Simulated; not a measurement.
# BaTiO3: symmetry broken, then relaxed, part 4 of 4

The task, for BaTiO3: disturb the structure and relax it again and break the symmetry and see whether a relaxation comes back.

DFT PBE, scalar-relativistic, plane waves, PAW. The steps go on from the part before.

### Step 12. Changing settings: dr2_threshold 1.0e-11, eigensolver.kind davidson

The input, input.yaml:

```yaml
crystal:
  lattice:
    - [2.8615801511, -4.9641284436, 0.0066806421]
    - [5.7218350758, -0.0012032608, -0.0017515013]
    - [2.8595302741, -1.6620761177, 4.7149473377]
  atoms:
    - { symbol: Ba, position: [0.9980149423, 0.9971513531, 0.0075004285] }
    - { symbol: Ba, position: [0.4980118293, 0.4971402236, 0.5075087411] }
    - { symbol: Ti, position: [0.7413301834, 0.739744542, 0.7788416561] }
    - { symbol: Ti, position: [0.241327559, 0.2397428072, 0.2788375065] }
    - { symbol: O, position: [-0.0003332685, 0.5116019343, 0.9771814064] }
    - { symbol: O, position: [0.4996713314, 0.011604163, 0.4771740181] }
    - { symbol: O, position: [0.5108832028, 0.5111371137, 0.977260069] }
    - { symbol: O, position: [0.010892944, 0.0111353229, 0.4772583022] }
    - { symbol: O, position: [0.5107518161, 0.0010193689, 0.9772702405] }
    - { symbol: O, position: [0.0107494602, 0.5010231712, 0.4772676318] }
basis:
  ecutwfc: 420
kpoints:
  mp_grid: { grid: [6, 6, 6] }
hamiltonian:
  xc: pbe
scf:
  occupations: { method: gaussian, width: 0.05 }
  convergence: { dr2_threshold: 1.0e-11 }
  eigensolver: { kind: davidson }
output:
  forces: true
  eigenvalues: true
  stress: true
```

Started as:

```
$ dft run input.yaml --threads 2 --pin off --max-ram 5120MiB --backend cpu --events-out ev --progress --plain --runs-dir out
```

The program printed, shortened:

```text
Warning: the atoms were moved onto the symmetric positions of the space group found under crystal.symmetry.tolerance 1.0e-5 (fractional; no operation is sought that the atoms, as they stand in a round, miss by more than twice it, and no atom is moved by as much as it), and the run uses [...]
Warning: RAYON_NUM_THREADS=2 ignored (pool sized by the plan → 2); use --threads N
[...]
Pseudopotentials: kind: paw
Pseudopotential: Ba, paw, valence charge 10, recommended cutoff 420 eV (normal), Ba.paw
Pseudopotential: Ti, paw, valence charge 12, recommended cutoff 420 eV (normal), Ti.paw
[...]
  atom   2  Ba     0.00009224    -0.00008348    -0.00056058
  atom   3  Ti    -0.00023000     0.00119006     0.00073740
  atom   4  Ti    -0.00023000     0.00119006     0.00073740
  atom   5  O      0.00007341    -0.00139915    -0.00001800
  atom   6  O      0.00007341    -0.00139915    -0.00001800
  atom   7  O     -0.00043713     0.00025585    -0.00019497
  atom   8  O     -0.00043713     0.00025585    -0.00019497
[...]
--- Stress (GPa, compression-positive) ---
        0.007026       0.001447       0.005959
        0.001447      -0.007980       0.019387
        0.005959       0.019387      -0.007446
  P = ⅓ Tr σ = -0.0028 GPa (-0.028 kbar)
--- Band table (eV; the first three rows and the last of 112) ---
[...]
```

It took 1.7 min on 2 threads of Arm Neoverse V1, shared host; peak memory 0.67 GiB.

```
    run     ending  energy change  pressure (GPa)  gap (eV)  force (eV/Å)  cycles     time
step 11  converged              0             0.0      2.61          0.00       -  8.3 min
variant  converged   0.0 meV/atom             0.0      2.61          0.00      10  1.7 min
```

With the changed convergence setting and solver the energy agrees within 0.5 meV/atom.

### Step 13. Outcome

What follows sums up all 4 parts. Changes of volume or cell count from the first structure of part 1.

| quantity | value |
| --- | --- |
| cost of the disturbance (symmetry broken, then relaxed, step 3) | 307.7 meV/atom |
| end of the relaxation, from the reference (symmetry broken, then relaxed, step 3) | +243.3 meV/atom |
| final space group (symmetry broken, then relaxed, step 3) | P1 (tolerance 0.05 Å; reference R3m) |
| cost of the disturbance (symmetry broken, then relaxed, step 9) | 220.7 meV/atom |
| end of the relaxation, from the reference (symmetry broken, then relaxed, step 9) | +0.0 meV/atom |
| final space group (symmetry broken, then relaxed, step 9) | R3m (tolerance 0.05 Å; reference R3m) |
| volume change (symmetry broken, then relaxed, step 9) | +0.03 % |
| step 6, run with dr2_threshold 1.0e-09 (against step 5) | 0.0 meV/atom |
| step 8, run with mixing.algorithm broyden, mixing.beta 0.2, mixing.ndim 4, eigensolver.kind davidson (against step 7) | 0.0 meV/atom |
| step 12, run with dr2_threshold 1.0e-11, eigensolver.kind davidson (against step 11) | 0.0 meV/atom |

Symmetry broken, then relaxed, step 3: it ends 243.3 meV/atom above the reference, since the strained cell was held fixed. Symmetry broken, then relaxed, step 9: it comes back to the reference (within 1.5 meV/atom), so the structure resists this disturbance.
